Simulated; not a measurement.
# C: a line through a two-coordinate scan, part 2 of 3

One line of a two-coordinate grid on C (P6_3/mmc, No. 194; 12 atoms in the cell): slide along a1 is varied, at slide along a2 = 0.333.

DFT PBEsol, scalar-relativistic, plane waves, PAW. Earlier steps stand in the parts before.

## Step 7: The run at (2/12, 4/12) of the map's two axes

A COD entry behind a cell of this session may itself be a prediction, so a difference from it is no test against experiment.

Contents of input.yaml:

```yaml
crystal:
  lattice:
    - [-2.4987654889, 0.0, 0.0]
    - [-1.2493827445, -2.1639943915, 0.0]
    - [-0.8329218296, -0.7213314638, 12.4818111268]
  atoms:
    - { symbol: C, position: [0.1770611693, 0.0207890052, 0.9376329843] }
    - { symbol: C, position: [0.2881722804, 0.2430112274, 0.2709663177] }
    - { symbol: C, position: [0.2326167248, 0.1319001163, 0.604299651] }
    - { symbol: C, position: [0.6492833915, 0.6319001163, 0.104299651] }
    - { symbol: C, position: [0.5937278359, 0.5207890052, 0.4376329843] }
    - { symbol: C, position: [0.5381722804, 0.4096778941, 0.7709663177] }
    - { symbol: C, position: [0.3229277196, 0.3125221059, 0.0624336823] }
    - { symbol: C, position: [0.2673721641, 0.2014109948, 0.3957670157] }
    - { symbol: C, position: [0.2118166085, 0.0902998837, 0.729100349] }
    - { symbol: C, position: [0.6284832752, 0.5902998837, 0.229100349] }
    - { symbol: C, position: [0.5729277196, 0.4791887726, 0.5624336823] }
    - { symbol: C, position: [0.5173721641, 0.3680776614, 0.8957670157] }
basis:
  ecutwfc: 520.0
kpoints:
  mp_grid: { grid: [10, 10, 2] }
hamiltonian:
  xc: pbesol
  pseudopotentials: { kind: paw, paw: { folder: soft_1 } }
scf:
  occupations: { method: gaussian, width: 0.05 }
output:
  forces: true
  stress: true
  eigenvalues: true
```

The run is started by

```bash
> dft run input.yaml --threads 2 --pin off --max-ram 4096MiB --backend cpu --events-out ev --progress --plain --runs-dir out
```

Output:

```text
Warning: <dir> the record states the generating functional pbe (its physics header spells it `PBE`), which answers neither for hamiltonian.xc's functional nor for the pbesol family's — results may be inconsistent (PPs are generated against a specific XC)
Warning: RAYON_NUM_THREADS=2 ignored (pool sized by the plan → 2); use --threads N
Engine: dft, aarch64-unknown-linux-gnu
Pseudopotentials: kind: paw
Pseudopotential: C, paw, valence charge 4, recommended cutoff 420 eV (normal), <dir>
Functional definition: PBEsol
  exchange = pbesol_x
  correlation = pbesol_c
Crystal: 12 atoms, lattice volume = 67.493 Å³
Basis set: ecut = 520 eV, 1831 PW (Γ), exchange–correlation on 40×40×192 points (8 copies of the dense FFT grid, shifted against one another)
Bands: 36, of which v1, the nominal top of the filled ones, is band 24 counted from 1 (23 counted from 0)
Symmetry: 1 space group operations
Space group: P1 (ITA 1), of the structure as read, at distance tolerance 4.1e-5 Å
k-points: 104 of 200 (time reversal used)
Non-local potential: C, projectors of the file, l = 0: 2, l = 1: 2, l = 2: 1
PAW form: soft (Blöchl's): semilocal exchange-correlation on the pseudo side does not see the compensation charge
PAW frozen core: C, regenerated for the run's functional, and the local potential with it (the file was generated under x = pbe(κ = 0.804, μ = 0.2195149727645171), c = pbe(β = 0.06672455060314922))
PAW one-centre angular grid: C, 110 points (default); XC on 64 Gauss nodes
Initial density: superposition of atomic densities (chi_scale 0.1, normalization cell)
Initial wavefunctions: pseudopotential atomic-orbital guess
Functional: x = pbesol(κ = 0.804, μ = 0.12345679012345678), c = pbesol(β = 0.046)
SCF iter   1: F=—  HF=-2959.307988 eV  |F-HF|=—  |Δ(HF+E_count)|=         —  Δρ=1.36e-1  dr2=8.73e0  ethr=3.10e-3  ⟨swp⟩=5.9  Hψ=16112  notcnv=0  defer=214
preconditioner: auto → none  [insulator: Δε(μ)=0.551 eV  Ē_g=16.748 eV  σ=0.050 eV  W_gap=1.00  n_scr=10 (ndim 8)  ℏωp=31.3 eV  f_vac=0.000  D(μ)=0.00/eV (n_scr^D=0)  ε∞_Penn≈4.5]
SCF iter   2: F=—  HF=-2956.363097 eV  |F-HF|=—  |Δ(HF+E_count)|=    2.94e0  Δρ=5.54e-2  dr2=1.31e0  ethr=3.10e-3  ⟨swp⟩=2.9  Hψ=8192  notcnv=0  defer=576
SCF iter   3: F=—  HF=-2955.963168 eV  |F-HF|=—  |Δ(HF+E_count)|=   4.00e-1  Δρ=5.12e-3  dr2=1.29e-2  ethr=2.72e-3  ⟨swp⟩=2.7  Hψ=6124  notcnv=0  defer=576
SCF iter   4: F=—  HF=-2955.962901 eV  |F-HF|=—  |Δ(HF+E_count)|=   2.67e-4  Δρ=1.52e-3  dr2=2.64e-3  ethr=2.69e-5  ⟨swp⟩=2.0  Hψ=5851  notcnv=0  defer=264
automatic band count: iteration 4 solves 33 bands in place of 36: the levels show a gap, and the empty bands left out lie too high to hold charge; the band table lists the bands solved (type scf.n_extra_bands for more)
SCF iter   5: F=—  HF=-2955.962489 eV  |F-HF|=—  |Δ(HF+E_count)|=   4.12e-4  Δρ=2.47e-4  dr2=3.15e-5  ethr=5.51e-6  ⟨swp⟩=2.0  Hψ=4704  notcnv=0  defer=264
SCF iter   6: F=—  HF=-2955.962520 eV  |F-HF|=—  |Δ(HF+E_count)|=   3.07e-5  Δρ=7.08e-5  dr2=4.04e-6  ethr=6.55e-8  ⟨swp⟩=2.1  Hψ=5253  notcnv=0  defer=264
SCF iter   7: F=—  HF=-2955.962519 eV  |F-HF|=—  |Δ(HF+E_count)|=   4.17e-7  Δρ=1.93e-5  dr2=3.94e-7  ethr=8.41e-9  ⟨swp⟩=2.0  Hψ=4805  notcnv=0  defer=264
SCF iter   8: F=-2955.962519 eV  HF=-2955.962519 eV  |F-HF|=1.04e-8  |Δ(HF+E_count)|=   6.25e-8  Δρ=3.60e-6  dr2=1.30e-8  ethr=2.08e-10  ⟨swp⟩=11.2  Hψ=16590  notcnv=0
SCF 1 converged in 8 iterations: F = -2955.962519 eV  dr2 = 1.30e-8
SCF converged after 8 iterations
Free energy (F): -2955.962519 eV
Harris-Foulkes:  -2955.962519 eV  (|F-HF|=1.04e-8)
Internal energy: -2955.961937 eV  (E = F + TS)
E sigma→0 (E₀):  -2955.962228 eV
Entropy (-TS):   -0.000583 eV (-0.049 meV/atom)
Fermi energy:    13.845053 eV
--- Per-component energies (eV) ---
  E_band       = 217.195424
  E_kinetic    = 1076.061234
  E_local      = -643.335797  (includes V_loc(G=0)·N_el)
  E_nonlocal   = 277.501202
  E_hartree    = 152.259097
  E_xc         = -568.599256
  E_vxc        = -704.386957  (∫ρ·V_xc dr)
  E_paw        = -1152.483052  (= ΣΔE_a)
  E_vpaw       = -93.162503  (= ΣTr[D̂ρ^β])
  E_aug_tail   = 0.000020  (compensation charges beyond the density's cutoff)
  E_ewald      = -2097.618591
  E_core_change = 0.253206  (= ΣΔE_core)
  E_smearing   = -0.000583  (= −TS)
  E_closure    = 0.000000  (closes the sum)
  Σ components = -2955.962519   (vs F -2955.962519, Δ=0.00e0)
--- Forces (eV/Å), atoms counted from 1 ---
  atom   1  C     -2.28182404    -2.42165048    -2.34108775
  atom   2  C      0.03207252     0.02647683    -0.06991609
  atom   3  C     -0.02980023    -0.01304434    -0.07018055
  atom   4  C     -0.27246894     0.16893453     0.01205187
  atom   5  C     -0.00073341     0.00153050    -0.04144238
  atom   6  C     -0.45278742    -0.20856932    -0.56085350
  atom   7  C      3.65707095     2.36409096     2.57601376
  atom   8  C     -0.01390236     0.01317027     0.06298087
  atom   9  C     -0.04493151    -0.02794863     0.10957777
  atom  10  C      0.01198270     0.23860571     0.34793919
  atom  11  C     -0.01300374    -0.00390759     0.03936029
  atom  12  C     -0.59167981    -0.13769122    -0.06444493
  max |Σ_I F_I| component: 5.30e-6 eV/Å
--- Stress (GPa, compression-positive) ---
       -4.044177      -6.385349      16.205509
       -6.385349      -2.633600      13.792574
       16.205511      13.792574      15.130210
  P = ⅓ Tr σ = 2.8175 GPa (28.175 kbar)
--- Band table (eV; the first three rows and the last of 104) ---
  k-point 0: bands = ["-8.1749", "-7.4273", "-7.4024", "-5.2481", "-5.1479", "-2.5347", "0.0284", "3.8299", "4.1342", "9.4457", "9.9636", "10.7644", "10.7851", "10.8776", "11.1237", "11.5700", "11.8123", "11.9460", "12.2990", "12.9550", "13.2462", "13.4692", "13.5772", "13.8826", "18.4932", "18.9325", "19.0517", "19.1596", "19.5653", "20.2143", "20.3973", "20.8692", "21.0217"]
  k-point 1: bands = ["-8.0173", "-7.9488", "-6.5083", "-6.4522", "-3.7087", "-3.5956", "1.3454", "1.6021", "6.6006", "7.0005", "10.6694", "10.7757", "11.0836", "11.2076", "11.2546", "11.6299", "12.0098", "12.2199", "12.5388", "12.6770", "12.9459", "13.0698", "13.5588", "13.6837", "18.7023", "18.8827", "18.9869", "19.5314", "19.8718", "19.9178", "20.0052", "20.3986", "21.1773"]
  k-point 2: bands = ["-7.9228", "-7.2159", "-7.1128", "-5.0625", "-4.8460", "-2.3179", "0.2774", "3.9409", "4.4129", "9.3930", "9.5441", "9.7332", "10.0067", "10.2695", "10.4458", "10.6552", "11.0404", "11.2305", "11.6909", "11.9946", "12.4803", "12.6472", "13.0844", "13.8002", "18.2399", "19.0604", "19.4378", "19.6195", "20.0339", "20.3866", "20.5716", "21.0517", "21.3591"]
  k-point 103: bands = ["-2.7140", "-2.3366", "-1.8171", "-1.1690", "-0.8669", "-0.4357", "0.1979", "0.4604", "1.5496", "1.6283", "2.6203", "3.2018", "5.1883", "6.5226", "7.3682", "7.4566", "7.7213", "8.3626", "8.5225", "8.6585", "8.8226", "10.0612", "10.2991", "12.6884", "13.8190", "18.3109", "18.4007", "19.5207", "19.6433", "20.4359", "20.6274", "21.1537", "21.6664"]
```

Wall time 28 s (2 threads of Arm Neoverse N1, shared host); peak memory 0.49 GiB.

On the map this point reads 11.3 J/m².

## Step 8: The run at (3/12, 4/12) of the map's two axes

Contents of input.yaml:

```yaml
crystal:
  lattice:
    - [-2.4987654889, 0.0, 0.0]
    - [-1.2493827445, -2.1639943915, 0.0]
    - [-1.0411522871, -0.7213314638, 12.4818111268]
  atoms:
    - { symbol: C, position: [0.0989250873, 0.0207890052, 0.9376329843] }
    - { symbol: C, position: [0.2655917539, 0.2430112274, 0.2709663177] }
    - { symbol: C, position: [0.1822584206, 0.1319001163, 0.604299651] }
    - { symbol: C, position: [0.6405917539, 0.6319001163, 0.104299651] }
    - { symbol: C, position: [0.5572584206, 0.5207890052, 0.4376329843] }
    - { symbol: C, position: [0.4739250872, 0.4096778941, 0.7709663177] }
    - { symbol: C, position: [0.3177249128, 0.3125221059, 0.0624336823] }
    - { symbol: C, position: [0.2343915794, 0.2014109948, 0.3957670157] }
    - { symbol: C, position: [0.1510582461, 0.0902998837, 0.729100349] }
    - { symbol: C, position: [0.6093915794, 0.5902998837, 0.229100349] }
    - { symbol: C, position: [0.5260582461, 0.4791887726, 0.5624336823] }
    - { symbol: C, position: [0.4427249128, 0.3680776614, 0.8957670157] }
basis:
  ecutwfc: 520.0
kpoints:
  mp_grid: { grid: [10, 10, 2] }
hamiltonian:
  xc: pbesol
  pseudopotentials: { kind: paw, paw: { folder: soft_1 } }
scf:
  occupations: { method: gaussian, width: 0.05 }
output:
  forces: true
  stress: true
  eigenvalues: true
```

The run is started by

```bash
> dft run input.yaml --threads 2 --pin off --max-ram 4096MiB --backend cpu --events-out ev --progress --plain --runs-dir out
```

Output:

```text
Warning: <dir> the record states the generating functional pbe (its physics header spells it `PBE`), which answers neither for hamiltonian.xc's functional nor for the pbesol family's — results may be inconsistent (PPs are generated against a specific XC)
Warning: RAYON_NUM_THREADS=2 ignored (pool sized by the plan → 2); use --threads N
[... 6 set-up lines as earlier in the session ...]
Crystal: 12 atoms, lattice volume = 67.493 Å³
Basis set: ecut = 520 eV, 1829 PW (Γ), exchange–correlation on 40×40×192 points (8 copies of the dense FFT grid, shifted against one another)
Bands: 36, of which v1, the nominal top of the filled ones, is band 24 counted from 1 (23 counted from 0)
[... 2 set-up lines as earlier in the session ...]
k-points: 104 of 200 (time reversal used)
[... 7 set-up lines as earlier in the session ...]
SCF iter   1: F=—  HF=-2958.740169 eV  |F-HF|=—  |Δ(HF+E_count)|=         —  Δρ=1.36e-1  dr2=8.85e0  ethr=3.10e-3  ⟨swp⟩=5.8  Hψ=16089  notcnv=0  defer=223
preconditioner: auto → none  [insulator: Δε(μ)=0.426 eV  Ē_g=16.702 eV  σ=0.050 eV  W_gap=1.00  n_scr=10 (ndim 8)  ℏωp=31.3 eV  f_vac=0.000  D(μ)=0.00/eV (n_scr^D=0)  ε∞_Penn≈4.5]
SCF iter   2: F=—  HF=-2955.785109 eV  |F-HF|=—  |Δ(HF+E_count)|=    2.96e0  Δρ=5.50e-2  dr2=1.31e0  ethr=3.10e-3  ⟨swp⟩=2.9  Hψ=8233  notcnv=0  defer=559
SCF iter   3: F=—  HF=-2955.389983 eV  |F-HF|=—  |Δ(HF+E_count)|=   3.95e-1  Δρ=5.83e-3  dr2=2.14e-2  ethr=2.72e-3  ⟨swp⟩=2.7  Hψ=6136  notcnv=0  defer=559
SCF iter   4: F=—  HF=-2955.387466 eV  |F-HF|=—  |Δ(HF+E_count)|=   2.52e-3  Δρ=1.93e-3  dr2=4.70e-3  ethr=4.46e-5  ⟨swp⟩=2.0  Hψ=5770  notcnv=0  defer=559
SCF iter   5: F=—  HF=-2955.386956 eV  |F-HF|=—  |Δ(HF+E_count)|=   5.10e-4  Δρ=6.03e-4  dr2=2.19e-4  ethr=9.79e-6  ⟨swp⟩=2.7  Hψ=4589  notcnv=0  defer=559
SCF iter   6: F=—  HF=-2955.386951 eV  |F-HF|=—  |Δ(HF+E_count)|=   4.65e-6  Δρ=1.31e-4  dr2=8.78e-6  ethr=4.55e-7  ⟨swp⟩=2.5  Hψ=4979  notcnv=0  defer=559
SCF iter   7: F=—  HF=-2955.386981 eV  |F-HF|=—  |Δ(HF+E_count)|=   2.93e-5  Δρ=3.43e-5  dr2=1.09e-6  ethr=1.83e-8  ⟨swp⟩=2.4  Hψ=5804  notcnv=0  defer=559
SCF iter   8: F=-2955.386981 eV  HF=-2955.386981 eV  |F-HF|=6.96e-8  |Δ(HF+E_count)|=   8.28e-8  Δρ=9.28e-6  dr2=8.71e-8  ethr=2.08e-10  ⟨swp⟩=10.8  Hψ=20938  notcnv=0
SCF 1 converged in 8 iterations: F = -2955.386981 eV  dr2 = 8.71e-8
SCF converged after 8 iterations
Free energy (F): -2955.386981 eV
Harris-Foulkes:  -2955.386981 eV  (|F-HF|=6.96e-8)
Internal energy: -2955.385946 eV  (E = F + TS)
E sigma→0 (E₀):  -2955.386463 eV
Entropy (-TS):   -0.001035 eV (-0.086 meV/atom)
Fermi energy:    13.758245 eV
--- Per-component energies (eV) ---
  E_band       = 217.679749
  E_kinetic    = 1075.705649
  E_local      = -641.560012  (includes V_loc(G=0)·N_el)
  E_nonlocal   = 277.686007
  E_hartree    = 151.586548
  E_xc         = -568.484820
  E_vxc        = -704.238853  (∫ρ·V_xc dr)
  E_paw        = -1152.419616  (= ΣΔE_a)
  E_vpaw       = -93.085799  (= ΣTr[D̂ρ^β])
  E_aug_tail   = 0.000021  (compensation charges beyond the density's cutoff)
  E_ewald      = -2098.152929
  E_core_change = 0.253206  (= ΣΔE_core)
  E_smearing   = -0.001035  (= −TS)
  E_closure    = 0.000000  (closes the sum)
  Σ components = -2955.386981   (vs F -2955.386981, Δ=0.00e0)
--- Forces (eV/Å), atoms counted from 1 ---
  atom   1  C     -1.18124540    -0.79995665    -2.88747099
  atom   2  C      0.02292614     0.00877910    -0.11840157
  atom   3  C     -0.01374975    -0.00543290    -0.12957521
  atom   4  C     -0.25333824     0.05735336    -0.11059749
  atom   5  C     -0.00004589     0.00122190    -0.09796200
  atom   6  C     -0.23827792    -0.07492267    -0.77660817
  atom   7  C      2.16874317     0.81648641     3.45650332
  atom   8  C     -0.02040798     0.00179283     0.11841406
  atom   9  C     -0.03108639    -0.01403047     0.22933577
  atom  10  C     -0.08130475     0.07212503     0.38575292
  atom  11  C     -0.01293579    -0.00327587     0.09199183
  atom  12  C     -0.35928846    -0.06014338    -0.16143737
  max |Σ_I F_I| component: 5.49e-5 eV/Å
--- Stress (GPa, compression-positive) ---
       -4.876580      -4.148432       8.162948
       -4.148431      -3.761671       4.733042
        8.162949       4.733042      18.692923
  P = ⅓ Tr σ = 3.3516 GPa (33.516 kbar)
--- Band table (eV; the first three rows and the last of 104) ---
  k-point 0: bands = ["-8.1870", "-7.4430", "-7.3829", "-5.2493", "-5.1477", "-2.5370", "0.0293", "3.8250", "4.1468", "9.4353", "10.0120", "10.7395", "10.7417", "10.9230", "11.0654", "11.6806", "11.8109", "11.9693", "12.1640", "13.0576", "13.2392", "13.4786", "13.5281", "13.8990", "18.4482", "18.9555", "19.0096", "19.2393", "19.4764", "20.2137", "20.5737", "20.8361", "21.0329", "21.0844", "21.2685", "21.6776"]
  k-point 1: bands = ["-8.0589", "-7.9165", "-6.5062", "-6.4536", "-3.7082", "-3.5984", "1.3259", "1.6252", "6.5941", "7.0191", "10.6679", "10.7210", "11.1485", "11.2012", "11.3124", "11.5216", "11.9803", "12.3454", "12.5319", "12.7496", "12.8864", "13.0076", "13.5911", "13.6759", "18.7236", "18.8354", "18.9142", "19.6851", "19.8531", "19.9140", "20.0375", "20.2912", "21.1394", "21.5237", "21.6489", "21.8101"]
  k-point 2: bands = ["-7.9350", "-7.2205", "-7.1043", "-5.0632", "-4.8463", "-2.3202", "0.2783", "3.9385", "4.4239", "9.3856", "9.5123", "9.7979", "10.0134", "10.2362", "10.4579", "10.6332", "11.0503", "11.2713", "11.6084", "12.0163", "12.4793", "12.7246", "13.0664", "13.8211", "18.0882", "19.0459", "19.4524", "19.6315", "20.0211", "20.4277", "20.5538", "21.0833", "21.4060", "21.6096", "21.9594", "22.3434"]
  k-point 103: bands = ["-2.7630", "-2.2691", "-1.8973", "-1.1599", "-0.8411", "-0.3254", "0.1063", "0.4076", "1.5908", "1.6818", "2.5651", "3.2636", "5.0557", "6.7035", "7.3141", "7.4648", "7.6755", "8.2860", "8.5516", "8.6326", "8.8388", "10.1255", "10.3060", "12.8167", "13.6316", "18.2605", "18.4184", "19.5205", "19.6544", "20.4011", "20.5990", "21.1997", "21.6581", "22.5681", "22.7473", "22.9618"]
```

It took 30 s on 2 threads of Arm Neoverse N1, shared host; peak memory 0.49 GiB.

On the map this point reads 13.0 J/m².

(Continued in part 3 of 3.)
